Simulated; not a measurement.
**TiSn2O6: further runs on a relaxed guess**

This session takes a relaxed cell of TiSn2O6 and sets out to get its elastic tensor, locate the band edges and the effective masses and see how the gap depends on the functional.

Computed with an electronic-structure code (DFT PBE, scalar-relativistic, plane waves, PAW, unless a step names another level, unless a step's input says otherwise).

1 further run of the same task is left out (set aside as unsound or not needed).

## (1) Starting point

It takes space group Cm (No. 8, monoclinic). Conventional cell: a = 14.846 Å, b = 3.147 Å, c = 4.935 Å, α = 90.00°, β = 92.05°, γ = 90.00°. Ti (site symmetry m) has 6 O at 1.95 to 2.04 Å as nearest neighbours. Sn (site symmetry m) is surrounded by 6 O at 2.07 to 2.17 Å. Sn (site symmetry m) has 6 O at 2.07 to 2.11 Å as nearest neighbours. O (site symmetry m) is surrounded by 1 Ti at 1.95 Å and 2 Sn at 2.09 Å. O (site symmetry m) has 2 Ti at 1.97 Å and 1 Sn at 2.17 Å as nearest neighbours. Around O (site symmetry m) lie 3 Sn at 2.08 to 2.11 Å. O (site symmetry m) has 2 Ti at 2.04 Å and 1 Sn at 2.07 Å as nearest neighbours. Around O (site symmetry m) lie 1 Ti at 2.04 Å and 2 Sn at 2.07 Å. Only part of the 9 independent sites is listed.

Coordinates:

```xyz
9
Lattice="7.4231 -1.5734 -0.0030 7.4231 1.5734 -0.0030 -0.1747 0.0000 4.9317" Properties=species:S:1:pos:R:3 pbc="T T T"
Ti    4.9272    0.0000    4.8031
Sn    9.7617    0.0000    0.0940
Sn   14.6921    0.0000    2.4458
O     6.3070    0.0000    3.4260
O    11.4845    0.0000    3.9797
O     1.2863    0.0000    3.9924
O    13.3214    0.0000    0.8984
O     3.3707    0.0000    0.9532
O     8.2940    0.0000    1.5697
```

The cell was relaxed beforehand at this level, from a generated guess; it is a trial structure. At a tolerance of 0.02 Å it has space group Cm (No. 8); it has 12.80 Å³/atom, an uncorrected energy of -2.02 eV/atom over the elements and, on its mesh, gap 1.87 eV.

## (2) Strained cells: the elastic tensor

Input file input.yaml:

```yaml
crystal:
  lattice:
    - [7.4212279376, -1.5731279485, -0.0090326848]
    - [7.4212279376, 1.5731279485, -0.0090326848]
    - [-0.1786885299, 0.0, 4.9334456696]
  atoms:
    - { symbol: Ti, position: [0.343355291, 0.343355291, 0.9735356555] }
    - { symbol: Sn, position: [0.6577576962, 0.6577576962, 0.0205958177] }
    - { symbol: Sn, position: [0.995487258, 0.995487258, 0.49710738] }
    - { symbol: O, position: [0.4327900448, 0.4327900448, 0.6943573393] }
    - { symbol: O, position: [0.7828392431, 0.7828392431, 0.8076710288] }
    - { symbol: O, position: [0.0959157501, 0.0959157501, 0.8107038248] }
    - { symbol: O, position: [0.8996453829, 0.8996453829, 0.1823736276] }
    - { symbol: O, position: [0.2295581599, 0.2295581599, 0.1937403598] }
    - { symbol: O, position: [0.5626511738, 0.5626511738, 0.3199149666] }
basis:
  ecutwfc: 420
kpoints:
  mp_grid: { grid: [10, 10, 6] }
hamiltonian:
  xc: pbe
scf:
  occupations: { method: fixed }
output:
  forces: true
  stress: true
  eigenvalues: true
  polarization: {}
elastic:
  mode: relaxed_ion
  stencil: two_point
```

Launch:

```
> dft run input.yaml --threads 4 --pin off --max-ram 8192MiB --backend cpu --events-out ev --progress --plain --runs-dir out
```

What it wrote:

```text
Warning: RAYON_NUM_THREADS=4 ignored (pool sized by the plan → 4); use --threads N
Engine: dft, aarch64-unknown-linux-gnu
Pseudopotentials: kind: paw
Pseudopotential: Ti, paw, valence charge 12, recommended cutoff 420 eV (normal), Ti.paw
Pseudopotential: Sn, paw, valence charge 14, recommended cutoff 420 eV (normal), Sn.paw
Pseudopotential: O, paw, valence charge 6, recommended cutoff 420 eV (normal), O.paw
Functional definition: PBE
  parameter kappa = 0.804
  parameter beta = 0.06672455060314922
  exchange = pbe_x(kappa = kappa, mu = beta*pi^2/3)
  correlation = pbe_c(beta = beta)
Crystal: 9 atoms, lattice volume = 115.186 Å³
Basis set: ecut = 420 eV, 2253 PW (Γ), exchange–correlation on 108×108×72 points (8 copies of the dense FFT grid, shifted against one another)
Bands: 47, of which v1, the nominal top of the filled ones, is band 38 counted from 1 (37 counted from 0)
Symmetry: 2 space group operations
Space group: Cm (ITA 8), of the structure as read, at distance tolerance 4.9e-5 Å
k-points: 172 of 600 (time reversal used)
Non-local potential: Ti, projectors of the file, l = 0: 3, l = 1: 2, l = 2: 3, l = 3: 1
Non-local potential: Sn, projectors of the file, l = 0: 2, l = 1: 2, l = 2: 2, l = 3: 2
Non-local potential: O, projectors of the file, l = 0: 2, l = 1: 2, l = 2: 1
PAW form: soft (Blöchl's): semilocal exchange-correlation on the pseudo side does not see the compensation charge
PAW one-centre angular grid: Ti, 590 points (default); XC on 64 Gauss nodes
PAW one-centre angular grid: Sn, 590 points (default); XC on 64 Gauss nodes
PAW one-centre angular grid: O, 110 points (default); XC on 64 Gauss nodes
Initial density: superposition of atomic densities (neutral atoms: chi_scale 0, normalization atom), corrected by the library's trained network
Initial wavefunctions: pseudopotential atomic-orbital guess
Functional: x = pbe(κ = 0.804, μ = 0.2195149727645171), c = pbe(β = 0.06672455060314922)
SCF iter   1: F=—  HF=-17956.044062 eV  |F-HF|=—  |Δ(HF+E_count)|=         —  Δρ=3.28e-3  dr2=9.02e-3  ethr=1.77e-3  ⟨swp⟩=4.7  Hψ=29670  notcnv=0  defer=1171
preconditioner: auto → Resta (q_TF=auto, 2.546 Å⁻¹)  ε∞=4.4  [insulator: Δε(μ)=1.868 eV  Ē_g=15.515 eV  n_scr=32 (ndim 8)  ℏωp=28.5 eV  f_vac=0.102  ε∞_Penn≈4.4]
SCF iter   2: F=—  HF=-17956.044730 eV  |F-HF|=—  |Δ(HF+E_count)|=   6.68e-4  Δρ=1.74e-3  dr2=2.07e-3  ethr=1.19e-5  ⟨swp⟩=2.1  Hψ=12959  notcnv=0  defer=1204
SCF iter   3: F=—  HF=-17956.044936 eV  |F-HF|=—  |Δ(HF+E_count)|=   2.05e-4  Δρ=8.37e-4  dr2=7.32e-4  ethr=2.72e-6  ⟨swp⟩=2.0  Hψ=10787  notcnv=0  defer=1204
SCF iter   4: F=—  HF=-17956.044980 eV  |F-HF|=—  |Δ(HF+E_count)|=   4.38e-5  Δρ=2.63e-4  dr2=8.11e-5  ethr=9.63e-7  ⟨swp⟩=2.0  Hψ=11217  notcnv=0  defer=1204
SCF iter   5: F=—  HF=-17956.044941 eV  |F-HF|=—  |Δ(HF+E_count)|=   3.82e-5  Δρ=1.45e-4  dr2=2.03e-5  ethr=1.07e-7  ⟨swp⟩=2.0  Hψ=10728  notcnv=0  defer=529
SCF iter   6: F=—  HF=-17956.044943 eV  |F-HF|=—  |Δ(HF+E_count)|=   1.62e-6  Δρ=5.83e-5  dr2=3.63e-6  ethr=2.68e-8  ⟨swp⟩=2.5  Hψ=12664  notcnv=0  defer=467
SCF iter   7: F=—  HF=-17956.044914 eV  |F-HF|=—  |Δ(HF+E_count)|=   2.94e-5  Δρ=2.43e-5  dr2=5.99e-7  ethr=4.77e-9  ⟨swp⟩=2.0  Hψ=10718  notcnv=0  defer=465
SCF iter   8: F=—  HF=-17956.044914 eV  |F-HF|=—  |Δ(HF+E_count)|=   2.78e-7  Δρ=7.61e-6  dr2=6.36e-8  ethr=7.89e-10  ⟨swp⟩=2.0  Hψ=11035  notcnv=0  defer=465
SCF iter   9: F=—  HF=-17956.044914 eV  |F-HF|=—  |Δ(HF+E_count)|=   6.44e-8  Δρ=3.82e-6  dr2=1.66e-8  ethr=8.36e-11  ⟨swp⟩=2.0  Hψ=11699  notcnv=0  defer=465
SCF iter  10: F=—  HF=-17956.044914 eV  |F-HF|=—  |Δ(HF+E_count)|=   8.94e-9  Δρ=1.55e-6  dr2=2.85e-9  ethr=2.18e-11  ⟨swp⟩=2.0  Hψ=10763  notcnv=0  defer=465
SCF iter  11: F=—  HF=-17956.044914 eV  |F-HF|=—  |Δ(HF+E_count)|=   1.38e-9  Δρ=5.53e-7  dr2=4.15e-10  ethr=3.75e-12  ⟨swp⟩=2.0  Hψ=10902  notcnv=0  defer=465
SCF iter  12: F=—  HF=-17956.044914 eV  |F-HF|=—  |Δ(HF+E_count)|=  4.11e-10  Δρ=3.77e-7  dr2=1.59e-10  ethr=5.46e-13 (applied; sched 1.00e-12)  ⟨swp⟩=2.0  Hψ=10928  notcnv=0  defer=465
SCF iter  13: F=—  HF=-17956.044914 eV  |F-HF|=—  |Δ(HF+E_count)|=  2.55e-11  Δρ=1.87e-7  dr2=3.81e-11  ethr=2.09e-13 (applied; sched 1.00e-12)  ⟨swp⟩=2.0  Hψ=11000  notcnv=0  defer=465
SCF iter  14: F=—  HF=-17956.044914 eV  |F-HF|=—  |Δ(HF+E_count)|=  7.28e-12  Δρ=1.19e-7  dr2=1.94e-11  ethr=5.01e-14 (applied; sched 1.00e-12)  ⟨swp⟩=2.0  Hψ=11338  notcnv=0  defer=465
SCF iter  15: F=—  HF=-17956.044914 eV  |F-HF|=—  |Δ(HF+E_count)|=    0.00e0  Δρ=3.46e-8  dr2=1.12e-12  ethr=2.55e-14 (applied; sched 1.00e-12)  ⟨swp⟩=2.1  Hψ=10222  notcnv=0  defer=465
SCF iter  16: F=—  HF=-17956.044914 eV  |F-HF|=—  |Δ(HF+E_count)|=    0.00e0  Δρ=2.04e-8  dr2=4.42e-13  ethr=1.47e-15 (applied; sched 1.00e-12)  ⟨swp⟩=2.0  Hψ=10800  notcnv=0  defer=465
SCF iter  17: F=-17956.044914 eV  HF=-17956.044914 eV  |F-HF|=1.09e-11  |Δ(HF+E_count)|=  7.28e-12  Δρ=7.57e-9  dr2=6.27e-14  ethr=1.00e-12  ⟨swp⟩=11.7  Hψ=41274  notcnv=0
SCF 1 converged in 17 iterations: F = -17956.044914 eV  dr2 = 6.27e-14
relax step   1: F+E_penalty+E_count = -17956.04491386 eV  Δ(F+E_penalty+E_count) = +0.000e0 eV  max|allowed force component| = 1.705e-4 eV/Å  Δτ_max = 0.0000 Å  (17 SCF iters, accepted)
[... from here on, the SCF cycles and remarks between the steps are left out ...]
relax step   2: F+E_penalty+E_count = -17956.04491386 eV  Δ(F+E_penalty+E_count) = -5.057e-9 eV  max|allowed force component| = 6.604e-5 eV/Å  Δτ_max = 0.0000 Å  (12 SCF iters, accepted)
relax step   3: F+E_penalty+E_count = -17956.04491386 eV  Δ(F+E_penalty+E_count) = -8.113e-10 eV  max|allowed force component| = 3.653e-5 eV/Å  Δτ_max = 0.0000 Å  (7 SCF iters, accepted)
relax step   1: F+E_penalty+E_count = -17956.04453868 eV  Δ(F+E_penalty+E_count) = +0.000e0 eV  max|allowed force component| = 2.141e-2 eV/Å  Δτ_max = 0.0000 Å  (16 SCF iters, accepted)
relax step   2: F+E_penalty+E_count = -17956.04457967 eV  Δ(F+E_penalty+E_count) = -4.099e-5 eV  max|allowed force component| = 9.365e-3 eV/Å  Δτ_max = 0.0012 Å  (12 SCF iters, accepted)
relax step   3: F+E_penalty+E_count = -17956.04458906 eV  Δ(F+E_penalty+E_count) = -9.389e-6 eV  max|allowed force component| = 5.366e-3 eV/Å  Δτ_max = 0.0009 Å  (12 SCF iters, accepted)
relax step   4: F+E_penalty+E_count = -17956.04459408 eV  Δ(F+E_penalty+E_count) = -5.021e-6 eV  max|allowed force component| = 2.399e-3 eV/Å  Δτ_max = 0.0013 Å  (12 SCF iters, accepted)
relax step   5: F+E_penalty+E_count = -17956.04459074 eV  Δ(F+E_penalty+E_count) = +3.339e-6 eV  max|allowed force component| = 7.032e-3 eV/Å  Δτ_max = 0.0009 Å  (12 SCF iters, rejected (line search))
relax step   6: F+E_penalty+E_count = -17956.04459489 eV  Δ(F+E_penalty+E_count) = -8.078e-7 eV  max|allowed force component| = 6.991e-4 eV/Å  Δτ_max = 0.0003 Å  (11 SCF iters, accepted)
relax step   7: F+E_penalty+E_count = -17956.04459495 eV  Δ(F+E_penalty+E_count) = -6.377e-8 eV  max|allowed force component| = 2.693e-4 eV/Å  Δτ_max = 0.0000 Å  (9 SCF iters, accepted)
relax step   8: F+E_penalty+E_count = -17956.04459496 eV  Δ(F+E_penalty+E_count) = -6.461e-9 eV  max|allowed force component| = 1.256e-4 eV/Å  Δτ_max = 0.0000 Å  (8 SCF iters, accepted)
relax step   9: F+E_penalty+E_count = -17956.04459496 eV  Δ(F+E_penalty+E_count) = -1.550e-9 eV  max|allowed force component| = 4.033e-5 eV/Å  Δτ_max = 0.0000 Å  (8 SCF iters, accepted)
relax step   1: F+E_penalty+E_count = -17956.04442511 eV  Δ(F+E_penalty+E_count) = +0.000e0 eV  max|allowed force component| = 2.119e-2 eV/Å  Δτ_max = 0.0000 Å  (16 SCF iters, accepted)
relax step   2: F+E_penalty+E_count = -17956.04446596 eV  Δ(F+E_penalty+E_count) = -4.085e-5 eV  max|allowed force component| = 9.376e-3 eV/Å  Δτ_max = 0.0012 Å  (12 SCF iters, accepted)
relax step   3: F+E_penalty+E_count = -17956.04447545 eV  Δ(F+E_penalty+E_count) = -9.492e-6 eV  max|allowed force component| = 5.472e-3 eV/Å  Δτ_max = 0.0009 Å  (12 SCF iters, accepted)
relax step   4: F+E_penalty+E_count = -17956.04448048 eV  Δ(F+E_penalty+E_count) = -5.029e-6 eV  max|allowed force component| = 2.160e-3 eV/Å  Δτ_max = 0.0012 Å  (12 SCF iters, accepted)
relax step   5: F+E_penalty+E_count = -17956.04447837 eV  Δ(F+E_penalty+E_count) = +2.111e-6 eV  max|allowed force component| = 5.669e-3 eV/Å  Δτ_max = 0.0008 Å  (12 SCF iters, rejected (line search))
relax step   6: F+E_penalty+E_count = -17956.04448127 eV  Δ(F+E_penalty+E_count) = -7.876e-7 eV  max|allowed force component| = 7.024e-4 eV/Å  Δτ_max = 0.0003 Å  (11 SCF iters, accepted)
relax step   7: F+E_penalty+E_count = -17956.04448132 eV  Δ(F+E_penalty+E_count) = -5.648e-8 eV  max|allowed force component| = 3.686e-4 eV/Å  Δτ_max = 0.0001 Å  (9 SCF iters, accepted)
relax step   8: F+E_penalty+E_count = -17956.04448133 eV  Δ(F+E_penalty+E_count) = -1.157e-8 eV  max|allowed force component| = 9.711e-5 eV/Å  Δτ_max = 0.0000 Å  (9 SCF iters, accepted)
relax step   9: F+E_penalty+E_count = -17956.04448134 eV  Δ(F+E_penalty+E_count) = -1.543e-9 eV  max|allowed force component| = 3.445e-5 eV/Å  Δτ_max = 0.0000 Å  (7 SCF iters, accepted)
relax step   1: F+E_penalty+E_count = -17956.04426470 eV  Δ(F+E_penalty+E_count) = +0.000e0 eV  max|allowed force component| = 2.680e-2 eV/Å  Δτ_max = 0.0000 Å  (16 SCF iters, accepted)
relax step   2: F+E_penalty+E_count = -17956.04431776 eV  Δ(F+E_penalty+E_count) = -5.306e-5 eV  max|allowed force component| = 1.194e-2 eV/Å  Δτ_max = 0.0023 Å  (14 SCF iters, accepted)
relax step   3: F+E_penalty+E_count = -17956.04432470 eV  Δ(F+E_penalty+E_count) = -6.945e-6 eV  max|allowed force component| = 2.434e-3 eV/Å  Δτ_max = 0.0004 Å  (13 SCF iters, accepted)
relax step   4: F+E_penalty+E_count = -17956.04432536 eV  Δ(F+E_penalty+E_count) = -6.599e-7 eV  max|allowed force component| = 1.646e-3 eV/Å  Δτ_max = 0.0002 Å  (10 SCF iters, accepted)
relax step   5: F+E_penalty+E_count = -17956.04432583 eV  Δ(F+E_penalty+E_count) = -4.650e-7 eV  max|allowed force component| = 6.736e-4 eV/Å  Δτ_max = 0.0003 Å  (11 SCF iters, accepted)
relax step   6: F+E_penalty+E_count = -17956.04432585 eV  Δ(F+E_penalty+E_count) = -2.414e-8 eV  max|allowed force component| = 3.887e-4 eV/Å  Δτ_max = 0.0001 Å  (10 SCF iters, accepted)
relax step   7: F+E_penalty+E_count = -17956.04432587 eV  Δ(F+E_penalty+E_count) = -1.192e-8 eV  max|allowed force component| = 7.531e-5 eV/Å  Δτ_max = 0.0000 Å  (9 SCF iters, accepted)
relax step   8: F+E_penalty+E_count = -17956.04432587 eV  Δ(F+E_penalty+E_count) = -1.099e-9 eV  max|allowed force component| = 2.813e-5 eV/Å  Δτ_max = 0.0000 Å  (8 SCF iters, accepted)
relax step   1: F+E_penalty+E_count = -17956.04439220 eV  Δ(F+E_penalty+E_count) = +0.000e0 eV  max|allowed force component| = 2.652e-2 eV/Å  Δτ_max = 0.0000 Å  (16 SCF iters, accepted)
relax step   2: F+E_penalty+E_count = -17956.04444410 eV  Δ(F+E_penalty+E_count) = -5.190e-5 eV  max|allowed force component| = 1.192e-2 eV/Å  Δτ_max = 0.0023 Å  (14 SCF iters, accepted)
relax step   3: F+E_penalty+E_count = -17956.04445099 eV  Δ(F+E_penalty+E_count) = -6.891e-6 eV  max|allowed force component| = 2.387e-3 eV/Å  Δτ_max = 0.0004 Å  (13 SCF iters, accepted)
relax step   4: F+E_penalty+E_count = -17956.04445163 eV  Δ(F+E_penalty+E_count) = -6.443e-7 eV  max|allowed force component| = 1.637e-3 eV/Å  Δτ_max = 0.0002 Å  (10 SCF iters, accepted)
relax step   5: F+E_penalty+E_count = -17956.04445209 eV  Δ(F+E_penalty+E_count) = -4.594e-7 eV  max|allowed force component| = 6.447e-4 eV/Å  Δτ_max = 0.0003 Å  (11 SCF iters, accepted)
relax step   6: F+E_penalty+E_count = -17956.04445211 eV  Δ(F+E_penalty+E_count) = -2.278e-8 eV  max|allowed force component| = 3.638e-4 eV/Å  Δτ_max = 0.0001 Å  (10 SCF iters, accepted)
relax step   7: F+E_penalty+E_count = -17956.04445213 eV  Δ(F+E_penalty+E_count) = -1.061e-8 eV  max|allowed force component| = 7.047e-5 eV/Å  Δτ_max = 0.0000 Å  (9 SCF iters, accepted)
relax step   8: F+E_penalty+E_count = -17956.04445213 eV  Δ(F+E_penalty+E_count) = -8.440e-10 eV  max|allowed force component| = 2.581e-5 eV/Å  Δτ_max = 0.0000 Å  (8 SCF iters, accepted)
relax step   1: F+E_penalty+E_count = -17956.04459730 eV  Δ(F+E_penalty+E_count) = +0.000e0 eV  max|allowed force component| = 2.916e-2 eV/Å  Δτ_max = 0.0000 Å  (17 SCF iters, accepted)
relax step   2: F+E_penalty+E_count = -17956.04468244 eV  Δ(F+E_penalty+E_count) = -8.514e-5 eV  max|allowed force component| = 1.640e-2 eV/Å  Δτ_max = 0.0032 Å  (14 SCF iters, accepted)
relax step   3: F+E_penalty+E_count = -17956.04469846 eV  Δ(F+E_penalty+E_count) = -1.602e-5 eV  max|allowed force component| = 6.345e-3 eV/Å  Δτ_max = 0.0006 Å  (12 SCF iters, accepted)
relax step   4: F+E_penalty+E_count = -17956.04470141 eV  Δ(F+E_penalty+E_count) = -2.951e-6 eV  max|allowed force component| = 5.624e-3 eV/Å  Δτ_max = 0.0008 Å  (13 SCF iters, accepted)
relax step   5: F+E_penalty+E_count = -17956.04470459 eV  Δ(F+E_penalty+E_count) = -3.177e-6 eV  max|allowed force component| = 1.164e-3 eV/Å  Δτ_max = 0.0003 Å  (11 SCF iters, accepted)
relax step   6: F+E_penalty+E_count = -17956.04470471 eV  Δ(F+E_penalty+E_count) = -1.171e-7 eV  max|allowed force component| = 5.154e-4 eV/Å  Δτ_max = 0.0001 Å  (10 SCF iters, accepted)
relax step   7: F+E_penalty+E_count = -17956.04470474 eV  Δ(F+E_penalty+E_count) = -3.642e-8 eV  max|allowed force component| = 1.239e-4 eV/Å  Δτ_max = 0.0001 Å  (9 SCF iters, accepted)
relax step   8: F+E_penalty+E_count = -17956.04470475 eV  Δ(F+E_penalty+E_count) = -2.474e-9 eV  max|allowed force component| = 1.644e-4 eV/Å  Δτ_max = 0.0000 Å  (8 SCF iters, accepted)
relax step   9: F+E_penalty+E_count = -17956.04470475 eV  Δ(F+E_penalty+E_count) = -1.346e-9 eV  max|allowed force component| = 3.052e-5 eV/Å  Δτ_max = 0.0000 Å  (8 SCF iters, accepted)
iter 1 solved again at ethr=1.00e-12 eV; its pass at ethr=3.10e-3 eV (dr2=1.24e-10 eV) is discarded
SCF iter   1: F=—  HF=-17956.044746 eV  |F-HF|=—  |Δ(HF+E_count)|=         —  Δρ=8.64e-7  dr2=1.36e-10  ethr=1.00e-12  ⟨swp⟩=2.0  Hψ=29542  notcnv=0  defer=464
SCF iter   2: F=—  HF=-17956.044705 eV  |F-HF|=—  |Δ(HF+E_count)|=   4.09e-5  Δρ=4.15e-7  dr2=4.25e-11  ethr=1.79e-13 (applied; sched 1.00e-12)  ⟨swp⟩=3.0  Hψ=20442  notcnv=0  defer=464
SCF iter   3: F=—  HF=-17956.044705 eV  |F-HF|=—  |Δ(HF+E_count)|=  1.46e-11  Δρ=2.71e-7  dr2=1.31e-11  ethr=5.60e-14 (applied; sched 1.00e-12)  ⟨swp⟩=2.1  Hψ=8702  notcnv=0  defer=464
SCF iter   4: F=—  HF=-17956.044705 eV  |F-HF|=—  |Δ(HF+E_count)|=  7.28e-12  Δρ=2.07e-7  dr2=7.78e-12  ethr=1.73e-14 (applied; sched 1.00e-12)  ⟨swp⟩=1.0  Hψ=7620  notcnv=0  defer=464
SCF iter   5: F=—  HF=-17956.044705 eV  |F-HF|=—  |Δ(HF+E_count)|=  1.46e-11  Δρ=1.44e-7  dr2=3.72e-12  ethr=1.02e-14 (applied; sched 1.00e-12)  ⟨swp⟩=1.0  Hψ=7620  notcnv=0  defer=464
SCF iter   6: F=—  HF=-17956.044705 eV  |F-HF|=—  |Δ(HF+E_count)|=    0.00e0  Δρ=1.15e-7  dr2=2.39e-12  ethr=4.89e-15 (applied; sched 1.00e-12)  ⟨swp⟩=1.0  Hψ=7620  notcnv=0  defer=464
SCF iter   7: F=—  HF=-17956.044705 eV  |F-HF|=—  |Δ(HF+E_count)|=  7.28e-12  Δρ=9.02e-8  dr2=1.48e-12  ethr=3.14e-15 (applied; sched 1.00e-12)  ⟨swp⟩=1.0  Hψ=7620  notcnv=0  defer=464
SCF iter   8: F=—  HF=-17956.044705 eV  |F-HF|=—  |Δ(HF+E_count)|=  7.28e-12  Δρ=7.51e-8  dr2=1.03e-12  ethr=1.95e-15 (applied; sched 1.00e-12)  ⟨swp⟩=1.0  Hψ=7620  notcnv=0  defer=464
SCF iter   9: F=—  HF=-17956.044705 eV  |F-HF|=—  |Δ(HF+E_count)|=  7.28e-12  Δρ=5.50e-8  dr2=5.53e-13  ethr=1.35e-15 (applied; sched 1.00e-12)  ⟨swp⟩=1.0  Hψ=7620  notcnv=0  defer=464
SCF iter  10: F=-17956.044705 eV  HF=-17956.044705 eV  |F-HF|=3.64e-12  |Δ(HF+E_count)|=  3.64e-12  Δρ=4.73e-10  dr2=3.71e-16  ethr=1.00e-12  ⟨swp⟩=3.1  Hψ=32216  notcnv=0
SCF 52 converged in 10 iterations: F = -17956.044705 eV  dr2 = 3.71e-16
NSCF: frozen V_eff on 174 k-points
```

Run time: 22 min. Hardware: 4 threads of Arm Neoverse V2, shared host.

Time ran out before the run ended; nothing from it is used below.

## (3) Band edges anywhere in the zone

Input file input.yaml:

```yaml
crystal:
  lattice:
    - [7.4231145224, -1.5734446496, -0.0030341661]
    - [7.4231145224, 1.5734446496, -0.0030341661]
    - [-0.1747484567, 0.0, 4.9316661384]
  atoms:
    - { symbol: Ti, position: [0.3433501461, 0.3433501461, 0.97434423] }
    - { symbol: Sn, position: [0.6577532417, 0.6577532417, 0.0198639283] }
    - { symbol: Sn, position: [0.9954713291, 0.9954713291, 0.4971589283] }
    - { symbol: O, position: [0.4330030622, 0.4330030622, 0.6952200499] }
    - { symbol: O, position: [0.7830700196, 0.7830700196, 0.8079253682] }
    - { symbol: O, position: [0.0961717632, 0.0961717632, 0.8096558372] }
    - { symbol: O, position: [0.8994474554, 0.8994474554, 0.1832782958] }
    - { symbol: O, position: [0.2293176997, 0.2293176997, 0.1935645365] }
    - { symbol: O, position: [0.5624152828, 0.5624152828, 0.3189888259] }
basis:
  ecutwfc: 420
kpoints:
  mp_grid: { grid: [10, 10, 6] }
  band_path: { path: [VBM, CBM], npoints: 2 }
hamiltonian:
  xc: pbe
scf:
  occupations: { method: gaussian, width: 0.02 }
output:
  forces: false
  stress: false
  eigenvalues: true
checkpoint:
  read: start.run
  write: ck
  compress: false
  write_wavefunctions: false
  write_every: 100000
```

Launch:

```
> dft run input.yaml --threads 4 --pin off --max-ram 8192MiB --backend cpu --events-out ev --progress --plain --runs-dir out
```

What it wrote, cut to the lines that bear on the results:

```text
Warning: checkpoint.read: basis.xc_grid differs: saved 2, current 1 (points along each axis for each point of the dense box; where the key is left out runs that use forces, runs that use the stress, dielectric runs by a finite field, finite-displacement phonons, runs of [...]
Warning: RAYON_NUM_THREADS=4 ignored (pool sized by the plan → 4); use --threads N
[...]
[... 3 set-up lines as earlier in the session ...]
[...]
SCF iter   2: F=-17956.044924 eV  HF=-17956.044924 eV  |F-HF|=2.32e-8  |Δ(HF+E_count)|=   6.97e-8  Δρ=4.49e-6  dr2=1.96e-8  ethr=6.55e-11  ⟨swp⟩=6.7  Hψ=25870  notcnv=0
[...]
NSCF: frozen V_eff on 68 k-points
NSCF: frozen V_eff on 68 k-points
NSCF: frozen V_eff on 68 k-points
NSCF: frozen V_eff on 57 k-points
NSCF: frozen V_eff on 17 k-points
NSCF: frozen V_eff on 10 k-points
NSCF: frozen V_eff on 10 k-points
NSCF: frozen V_eff on 5 k-points
NSCF: frozen V_eff on 5 k-points
NSCF: frozen V_eff on 3 k-points
SCF converged after 2 iterations
Free energy (F): -17956.044924 eV
[...]
E sigma→0 (E₀):  -17956.044924 eV
Fermi energy:    8.390491 eV
[...]
--- Band table (eV; the first three rows and the last of 172) ---
[...]
```

Wall time 33 s (4 threads of Arm Neoverse V2, shared host); peak memory 0.88 GiB.

start.run is the saved state of the run that this one goes on from.

(Part 1 of 3 ends here.)
